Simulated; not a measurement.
# Rb: a listed cell, distorted in several ways, part 2 of 2

Aim: see how energy, forces, stress and gap of Rb answer to further strains and shifts, swapped elements, distortions that keep the symmetry. Nothing is relaxed unless a step says so.

DFT PBE, scalar-relativistic, plane waves, PAW.

### 7 Substitution of an element, cell strained: Rb → K, first probe

Against the listed cell: K takes all sites of Rb, and lengths are scaled by 0.954 as a first guess of the size; strain xx, yy, zz, yz, xz, xy = +1.3, +1.3, +1.3, +0.0, +0.0, +0.0 %.

input.yaml

```yaml
crystal:
  lattice:
    - [2.4524235366, -4.2945533815, 0.0]
    - [2.4524235366, 4.2945533815, 0.0]
    - [0.0, 0.0, 8.1625855662]
  atoms:
    - { symbol: K, position: [0.83971126, 0.16028874, 0.75] }
    - { symbol: K, position: [0.16028874, 0.83971126, 0.25] }
basis:
  ecutwfc: 420
kpoints:
  mp_grid: { grid: [4, 4, 2] }
hamiltonian:
  xc: pbe
scf:
  occupations: { method: gaussian, width: 0.1 }
output:
  forces: true
  stress: true
  eigenvalues: true
```

What it wrote (excerpt; [...] marks lines left out):

```text
Warning: RAYON_NUM_THREADS=1 ignored (pool sized by the plan → 1); use --threads N
[...]
Pseudopotentials: kind: paw
Pseudopotential: K, paw, valence charge 9, recommended cutoff 420 eV (normal), K.paw
Functional definition: PBE
[...]
Crystal: 2 atoms, lattice volume = 171.938 Å³
Basis set: ecut = 420 eV, 3369 PW (Γ), exchange–correlation on 72×72×120 points (8 copies of the dense FFT grid, shifted against one another)
Bands: 13, of which v1, the nominal top of the filled ones, is band 9 counted from 1 (8 counted from 0)
Symmetry: 8 space group operations
Space group: Cmcm (ITA 63), of the structure as read, at distance tolerance 5.6e-5 Å
k-points: 14 of 32
[...]
SCF iter   1: F=—  HF=-3075.508855 eV  |F-HF|=—  |Δ(HF+E_count)|=         —  Δρ=3.74e-4  dr2=1.90e-4  ethr=1.77e-3  ⟨swp⟩=6.2  Hψ=1208  notcnv=0
[...]
SCF iter   6: F=-3075.508588 eV  HF=-3075.508588 eV  |F-HF|=3.56e-8  |Δ(HF+E_count)|=   3.60e-7  Δρ=6.60e-6  dr2=5.68e-8  ethr=5.56e-10  ⟨swp⟩=3.1  Hψ=731  notcnv=0
[...]
SCF converged after 6 iterations
Free energy (F): -3075.508588 eV
[...]
E sigma→0 (E₀):  -3075.497857 eV
Entropy (-TS):   -0.021462 eV (-10.731 meV/atom)
Fermi energy:    1.353318 eV
[...]
--- Forces (eV/Å), atoms counted from 1 ---
  atom   1  K      0.00000000     0.00444228     0.00000000
  atom   2  K      0.00000000    -0.00444228     0.00000000
[...]
--- Stress (GPa, compression-positive) ---
       -0.227386       0.000000       0.000000
        0.000000      -0.150917       0.000000
        0.000000       0.000000      -0.750832
  P = ⅓ Tr σ = -0.3764 GPa (-3.764 kbar)
--- Band table (eV; the first three rows and the last of 14) ---
  k-point 0: bands = ["-31.0466", "-31.0451", "-14.5405", "-14.5113", "-14.5106", "-14.5064", "-14.5055", "-14.5046", "-0.7673", "1.4439", "1.6456", "5.0665", "5.1216"]
[...]
```

Run time: 1.8 s. Hardware: 1 thread of an x86-64 CPU, shared host; peak memory 0.4 GiB.

### 8 One element swapped, cell strained: Rb → K

input.yaml: that of step 7 with these lines changed.

```diff
@@ -11,3 +11,3 @@
 kpoints:
-  mp_grid: { grid: [4, 4, 2] }
+  mp_grid: { grid: [10, 10, 6] }
 hamiltonian:
```

What it wrote (excerpt; [...] marks lines left out):

```text
Warning: RAYON_NUM_THREADS=1 ignored (pool sized by the plan → 1); use --threads N
[...]
Pseudopotentials: kind: paw
Pseudopotential: K, paw, valence charge 9, recommended cutoff 420 eV (normal), K.paw
Functional definition: PBE
[...]
Crystal: 2 atoms, lattice volume = 171.938 Å³
Basis set: ecut = 420 eV, 3369 PW (Γ), exchange–correlation on 72×72×120 points (8 copies of the dense FFT grid, shifted against one another)
Bands: 13, of which v1, the nominal top of the filled ones, is band 9 counted from 1 (8 counted from 0)
Symmetry: 8 space group operations
Space group: Cmcm (ITA 63), of the structure as read, at distance tolerance 5.6e-5 Å
k-points: 124 of 600
[...]
SCF iter   1: F=—  HF=-3075.539487 eV  |F-HF|=—  |Δ(HF+E_count)|=         —  Δρ=3.58e-4  dr2=2.62e-4  ethr=1.77e-3  ⟨swp⟩=6.4  Hψ=10842  notcnv=0
[...]
SCF iter   6: F=-3075.539391 eV  HF=-3075.539391 eV  |F-HF|=1.21e-9  |Δ(HF+E_count)|=   1.29e-7  Δρ=4.96e-6  dr2=2.90e-8  ethr=5.56e-10  ⟨swp⟩=3.6  Hψ=8112  notcnv=0
[...]
SCF converged after 6 iterations
Free energy (F): -3075.539391 eV
[...]
E sigma→0 (E₀):  -3075.535280 eV
Entropy (-TS):   -0.008221 eV (-4.111 meV/atom)
Fermi energy:    1.163822 eV
[...]
--- Forces (eV/Å), atoms counted from 1 ---
  atom   1  K      0.00000000     0.00422172     0.00000000
  atom   2  K      0.00000000    -0.00422172     0.00000000
[...]
--- Stress (GPa, compression-positive) ---
       -0.376995       0.000000       0.000000
        0.000000      -0.372625       0.000000
        0.000000       0.000000      -0.456843
  P = ⅓ Tr σ = -0.4022 GPa (-4.022 kbar)
--- Band table (eV; the first three rows and the last of 124) ---
  k-point 0: bands = ["-31.0543", "-31.0528", "-14.5486", "-14.5187", "-14.5173", "-14.5131", "-14.5130", "-14.5128", "-0.7690", "1.4423", "1.6440", "5.0629", "5.1180"]
[...]
```

It took 11 s on 1 thread of an x86-64 CPU, shared host; peak memory 0.6 GiB.

### 9 One element swapped, cell strained: Rb → Na, first probe

What differs from the listed cell: Na takes all sites of Rb, and lengths are scaled by 0.853 as a first guess of the size; strain xx, yy, zz, yz, xz, xy = +1.0, +1.0, +1.0, +0.0, +0.0, +0.0 %.

input.yaml

```yaml
crystal:
  lattice:
    - [2.1868815899, -3.829550478, 0.0]
    - [2.1868815899, 3.829550478, 0.0]
    - [0.0, 0.0, 7.2787623485]
  atoms:
    - { symbol: Na, position: [0.83971126, 0.16028874, 0.75] }
    - { symbol: Na, position: [0.16028874, 0.83971126, 0.25] }
basis:
  ecutwfc: 420
kpoints:
  mp_grid: { grid: [6, 6, 4] }
hamiltonian:
  xc: pbe
scf:
  occupations: { method: gaussian, width: 0.1 }
output:
  forces: true
  stress: true
  eigenvalues: true
```

What it wrote (excerpt; [...] marks lines left out):

```text
Warning: RAYON_NUM_THREADS=1 ignored (pool sized by the plan → 1); use --threads N
[...]
Pseudopotentials: kind: paw
Pseudopotential: Na, paw, valence charge 9, recommended cutoff 420 eV (normal), Na.paw
Functional definition: PBE
[...]
Crystal: 2 atoms, lattice volume = 121.916 Å³
Basis set: ecut = 420 eV, 2407 PW (Γ), exchange–correlation on 60×60×100 points (8 copies of the dense FFT grid, shifted against one another)
Bands: 13, of which v1, the nominal top of the filled ones, is band 9 counted from 1 (8 counted from 0)
Symmetry: 8 space group operations
Space group: Cmcm (ITA 63), of the structure as read, at distance tolerance 5.0e-5 Å
k-points: 39 of 144
[...]
SCF iter   1: F=—  HF=-2972.500109 eV  |F-HF|=—  |Δ(HF+E_count)|=         —  Δρ=6.51e-4  dr2=4.29e-4  ethr=1.77e-3  ⟨swp⟩=4.1  Hψ=2464  notcnv=0
[...]
SCF iter   6: F=-2972.499199 eV  HF=-2972.499199 eV  |F-HF|=1.18e-10  |Δ(HF+E_count)|=   4.86e-9  Δρ=6.15e-7  dr2=7.61e-10  ethr=9.97e-11  ⟨swp⟩=1.8  Hψ=1651  notcnv=0
the search or the solves at the SCF's close seem to have found levels that the self-consistency loop had missed (the run counts 2). By its estimate they hold under 1e-12 electrons; where the run keeps them, the occupations were computed again with them
[...]
SCF converged after 6 iterations
Free energy (F): -2972.499199 eV
[...]
E sigma→0 (E₀):  -2972.497731 eV
Entropy (-TS):   -0.002936 eV (-1.468 meV/atom)
Fermi energy:    0.041439 eV
[...]
--- Forces (eV/Å), atoms counted from 1 ---
  atom   1  Na     0.00000000     0.00383667     0.00000000
  atom   2  Na     0.00000000    -0.00383667     0.00000000
[...]
--- Stress (GPa, compression-positive) ---
       -1.371344       0.000000       0.000000
        0.000000      -1.401340       0.000000
        0.000000       0.000000      -1.847123
  P = ⅓ Tr σ = -1.5399 GPa (-15.399 kbar)
--- Band table (eV; the first three rows and the last of 39) ---
  k-point 0: bands = ["-53.3911", "-53.3909", "-25.3079", "-25.3040", "-25.3039", "-25.3033", "-25.3032", "-25.3032", "-2.2874", "0.5309", "0.5996", "7.4812", "7.6109"]
[...]
```

It took 3.1 s on 1 thread of an x86-64 CPU, shared host; peak memory 0.41 GiB.

### 10 One element swapped, cell strained: Rb → Na

input.yaml: that of step 9 with these lines changed.

```diff
@@ -11,3 +11,3 @@
 kpoints:
-  mp_grid: { grid: [6, 6, 4] }
+  mp_grid: { grid: [12, 12, 6] }
 hamiltonian:
```

What it wrote (excerpt; [...] marks lines left out):

```text
Warning: RAYON_NUM_THREADS=1 ignored (pool sized by the plan → 1); use --threads N
[...]
Pseudopotentials: kind: paw
Pseudopotential: Na, paw, valence charge 9, recommended cutoff 420 eV (normal), Na.paw
Functional definition: PBE
[...]
Crystal: 2 atoms, lattice volume = 121.916 Å³
Basis set: ecut = 420 eV, 2407 PW (Γ), exchange–correlation on 60×60×100 points (8 copies of the dense FFT grid, shifted against one another)
Bands: 13, of which v1, the nominal top of the filled ones, is band 9 counted from 1 (8 counted from 0)
Symmetry: 8 space group operations
Space group: Cmcm (ITA 63), of the structure as read, at distance tolerance 5.0e-5 Å
k-points: 172 of 864
[...]
SCF iter   1: F=—  HF=-2972.501083 eV  |F-HF|=—  |Δ(HF+E_count)|=         —  Δρ=6.54e-4  dr2=4.34e-4  ethr=1.77e-3  ⟨swp⟩=4.1  Hψ=10872  notcnv=0
[...]
SCF iter   6: F=-2972.500171 eV  HF=-2972.500171 eV  |F-HF|=3.84e-9  |Δ(HF+E_count)|=   1.21e-7  Δρ=2.47e-6  dr2=1.85e-8  ethr=5.56e-10  ⟨swp⟩=5.1  Hψ=9324  notcnv=0
[...]
SCF converged after 6 iterations
Free energy (F): -2972.500171 eV
[...]
E sigma→0 (E₀):  -2972.497015 eV
Entropy (-TS):   -0.006313 eV (-3.156 meV/atom)
Fermi energy:    0.044115 eV
[...]
--- Forces (eV/Å), atoms counted from 1 ---
  atom   1  Na     0.00000000     0.00386498     0.00000000
  atom   2  Na     0.00000000    -0.00386498     0.00000000
[...]
--- Stress (GPa, compression-positive) ---
       -1.524087       0.000000       0.000000
        0.000000      -1.522641       0.000000
        0.000000       0.000000      -1.567162
  P = ⅓ Tr σ = -1.5380 GPa (-15.380 kbar)
--- Band table (eV; the first three rows and the last of 172) ---
  k-point 0: bands = ["-53.3910", "-53.3909", "-25.3077", "-25.3040", "-25.3040", "-25.3034", "-25.3032", "-25.3030", "-2.2874", "0.5308", "0.5996", "7.4814", "7.6111"]
[...]
```

Run time: 9.2 s. Hardware: 1 thread of an x86-64 CPU, shared host; peak memory 0.56 GiB.

### 11 Summary of results

This closing draws on all 2 parts.

| step | case | energy (meV/atom) | pressure (GPa) | largest force (eV/Å) | gap on the mesh (eV) |
| --- | --- | --- | --- | --- | --- |
| 2 | a change within a subgroup | +0.0 | 0.1 | 0.02 | 0.00 |
| 4 | one element swapped, cell strained: Rb → Na | n/a | -1.5 | 0.01 | 0.00 |
| 5 | a distortion of lower symmetry | +6.1* | -0.2 | 0.00 | 0.00 |
| 6 | a change within the space group | -1.5* | 0.1 | 0.01 | 0.00 |
| 8 | one element swapped, cell strained: Rb → K | n/a | -0.4 | 0.00 | 0.00 |
| 10 | one element swapped, cell strained: Rb → Na | n/a | -1.5 | 0.00 | 0.00 |

Energies are counted from step 2, with the smearing taken to zero; a star marks another k mesh, which can shift energies by itself, so starred rows don't rank against the others. Other atoms or functionals have another zero of energy (n/a). A gap of 0.00 means none on the mesh at this level.

In words: The distorted cells of the listed formula and level show no gap on the mesh.
